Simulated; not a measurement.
# AlGa₂H (triplet): one geometry, many settings

Aim: run AlGa₂H (triplet) at one geometry under a spread of methods and options, and see what each costs and gives.

Program: an electronic-structure code, Gaussian basis. Level of theory: the settings change from run to run. These are calculated values, not measurements.

31 further runs of the same task are left out: 2 for a known fault of the program, 17 that didn't finish, 12 set aside as unsound or not needed.

## (1) The geometry

The geometry is a PBE0/def2-TZVP stationary point (not a proven minimum). No spin-orbit coupling is included. The filled d shell of Ga may be among the frozen orbitals whatever the setting's name suggests; the logs give the count.

4 atoms, charge 0, spin multiplicity 3.

Atoms are counted from 1 here; the program's logs count them from 0.

Bond lengths: Ga1–Al2 2.555 Å, Al2–Ga3 2.555 Å, Al2–H4 1.846 Å. Angles: Ga1–Al2–Ga3 72.4°, Ga1–Al2–H4 52.9°, Ga3–Al2–H4 52.9°.

## (2) MP2 on UHF/cc-pVDZ

The input, in.yaml:

```yaml
crystal:
  periodic: [false, false, false]
  atoms:
    - {symbol: Ga, position_ang: [-0.004403, 0.336351, 1.508986]}
    - {symbol: Al, position_ang: [-0.022649, -1.725034, 0.000000]}
    - {symbol: Ga, position_ang: [-0.004403, 0.336351, -1.508986]}
    - {symbol: H, position_ang: [1.215461, -0.355847, 0.000000]}
basis:
  gaussian: {orbitals: cc-pVDZ}
magnetization: {spin_polarized: true, initial_magnetization: 2}
correlation: {method: mp2, electrons: outside_noble_gas}
```

The run is started by

```sh
$ dft run in.yaml --threads 1 --pin off --events-out ev --progress --plain --max-ram 2393MiB
```

The log of the run:

```text
Functional definition: HF
  name "HF"
  cite "Fock, Z. Phys. 61, 126 (1930) doi:10.1007/BF01340294"
  parent pbe
  exchange = exact_x
  correlation = 0
872 factors; integrals over basis functions are off by at most 9.5e-4 eV
mean field evaluation 1: about -111263.5044 eV, gradient 5.9e0 eV
mean field evaluation 2: about -111263.5117 eV, gradient 5.9e0 eV
mean field evaluation 4: about -111264.1589 eV, gradient 1.3e0 eV
mean field evaluation 8: about -111264.2350 eV, gradient 2.3e-1 eV
mean field evaluation 16: about -111263.5431 eV, gradient 1.4e-1 eV
mean field evaluation 32: about -111263.6110 eV, gradient 5.3e0 eV
mean field evaluation 64: about -111263.5440 eV, gradient 2.3e-3 eV
mean field -111264.24211239 eV, -4088.8854800184 hartree, gradient 4.4e-6 eV, S^2 2.085666; 11 other end points of the search recorded, 0 dependent functions left out
33 core orbitals not correlated: weight in the atoms' cores, before any rotation towards them, 0.999 or more for the frozen orbitals, at most 0.001 for the correlated occupied ones
reference -111264.24211239 eV, -4088.8854800184 hartree; 6, 4 occupied and 38, 40 virtual orbitals, 872 factors
second order -4.21094687 eV of doubles, -0.00000000 eV of singles
Total energy: -111268.45305926 eV, -4089.0402294615 hartree
```

Wall time 12 s (1 thread of Arm Neoverse V2, shared host).

From the report: ⟨S²⟩ of the determinant 2.086 (pure triplet: 2.00).

## (3) MP2 on ROHF/cc-pVDZ

Edit in.yaml of step 2 so:

```diff
@@ -9,3 +9,6 @@
   gaussian: {orbitals: cc-pVDZ}
-magnetization: {spin_polarized: true, initial_magnetization: 2}
+magnetization: {spin_polarized: false, initial_magnetization: 2}
+hamiltonian: {pseudopotentials: {relativity: scalar}}
 correlation: {method: mp2, electrons: outside_noble_gas}
+accuracy: high
+output: {forces: true}
```

Same command.

The log of the run (excerpt; [...] marks lines left out):

```text
Functional definition: HF
  name "HF"
  cite "Fock, Z. Phys. 61, 126 (1930) doi:10.1007/BF01340294"
  parent pbe
[...]
1683 factors; integrals over basis functions are off by at most 4.5e-9 eV
[...]
mean field -112093.14844822 eV, -4119.3472260071 hartree, gradient 2.6e-8 eV, S^2 2.000000; 10 other end points of the search recorded, 0 dependent functions left out
[...]
33 core orbitals not correlated: weight in the atoms' cores, before any rotation towards them, 0.999 or more for the frozen orbitals, at most 0.001 for the correlated occupied ones
reference -112093.14844822 eV, -4119.3472260071 hartree; 6, 4 occupied and 38, 40 virtual orbitals, 1683 factors
second order -4.45605461 eV of doubles, -0.10914411 eV of singles
[...]
Total energy: -112097.71364694 eV, -4119.5149939658 hartree
Relativity: scalar
Atom 0 at    -0.004403     0.336351     1.508986 Å, force    -0.015853     0.143690     0.083270 eV/Å
Atom 1 at    -0.022649    -1.725034     0.000000 Å, force    -0.000639    -0.266125     0.000000 eV/Å
Atom 2 at    -0.004403     0.336351    -1.508986 Å, force    -0.015853     0.143690    -0.083270 eV/Å
Atom 3 at     1.215461    -0.355847     0.000000 Å, force     0.032345    -0.021254     0.000000 eV/Å
Dipole moment:    -0.027565     0.004619     0.000000 e Å
```

It took 28 s on 1 thread of Arm Neoverse V2, shared host; peak memory 0.35 GiB.

## (4) HF/STO-3G

The input, in.yaml:

```yaml
crystal:
  periodic: [false, false, false]
  atoms:
    - {symbol: Ga, position_ang: [-0.004403, 0.336351, 1.508986]}
    - {symbol: Al, position_ang: [-0.022649, -1.725034, 0.000000]}
    - {symbol: Ga, position_ang: [-0.004403, 0.336351, -1.508986]}
    - {symbol: H, position_ang: [1.215461, -0.355847, 0.000000]}
basis:
  gaussian: {orbitals: STO-3G}
magnetization: {spin_polarized: true, initial_magnetization: 2}
hamiltonian: {xc: hf}
output: {forces: true, orbitals: {seedname: orbitals}}
```

Launched as before.

The log of the run (excerpt; [...] marks lines left out):

```text
Functional definition: HF
  name "HF"
  cite "Fock, Z. Phys. 61, 126 (1930) doi:10.1007/BF01340294"
  parent pbe
[...]
455 factors; integrals over basis functions are off by at most 1.2e-4 eV
[...]
mean field -109975.24551753 eV, -4041.5157288703 hartree, gradient 5.3e-9 eV, S^2 3.624658; 7 other end points of the search recorded, 0 dependent functions left out
[...]
reference -109975.24551753 eV, -4041.5157288703 hartree; 39, 37 occupied and 7, 9 virtual orbitals, 455 factors
WARN: the results are in doubt because the forces break the atoms' symmetry
Total energy: -109975.24551753 eV, -4041.5157288703 hartree
Atom 0 at    -0.004403     0.336351     1.508986 Å, force     0.540321    -0.315891    -1.454141 eV/Å
Atom 1 at    -0.022649    -1.725034     0.000000 Å, force    -0.462587    -0.549556     0.041691 eV/Å
Atom 2 at    -0.004403     0.336351    -1.508986 Å, force     0.539501    -0.258198     1.410813 eV/Å
Atom 3 at     1.215461    -0.355847     0.000000 Å, force    -0.617235     1.123645     0.001637 eV/Å
Dipole moment:     0.032331    -0.901626     0.002546 e Å
In doubt: the forces break the atoms' symmetry
```

It took 20 s on 1 thread of Arm Neoverse V2, shared host.

From the report: ⟨S²⟩ of the determinant 3.625 (pure triplet: 2.00). The determinant is far from a pure spin state, so its energy mixes those of several spin states (harmless only where they are near-degenerate, as at dissociation). Mind the lines of doubt at the end of the log.

## (5) All runs side by side

Where basis and cores are those of an earlier UCCSDT(Q)/cc-pVDZ run (-111269.8614 eV), and the state is the same kind, the miss against it is given. † marks a result that the program doubts.

```tsv
level	correlated	functions	energy (eV)	from UCCSDT(Q) (meV)	time
MP2 on UHF/cc-pVDZ	outside noble gas	77	-111268.4531	1408.3	12 s
MP2 on ROHF/cc-pVDZ (relativity set)	outside noble gas	77	-112097.7136		28 s
HF/STO-3G †		46	-109975.2455		20 s
```

## (6) Outcome

| quantity | value |
| --- | --- |
| runs | 3 |
| quickest | MP2 on UHF/cc-pVDZ, 12 s |
| slowest | MP2 on ROHF/cc-pVDZ (relativity set), 28 s |

In words: Total energies in different bases, with other cores or another treatment of relativity can't be set against each other. MP2 on ROHF/cc-pVDZ (relativity set) took 2 times as long as MP2 on UHF/cc-pVDZ; the jobs differ in more than the method.
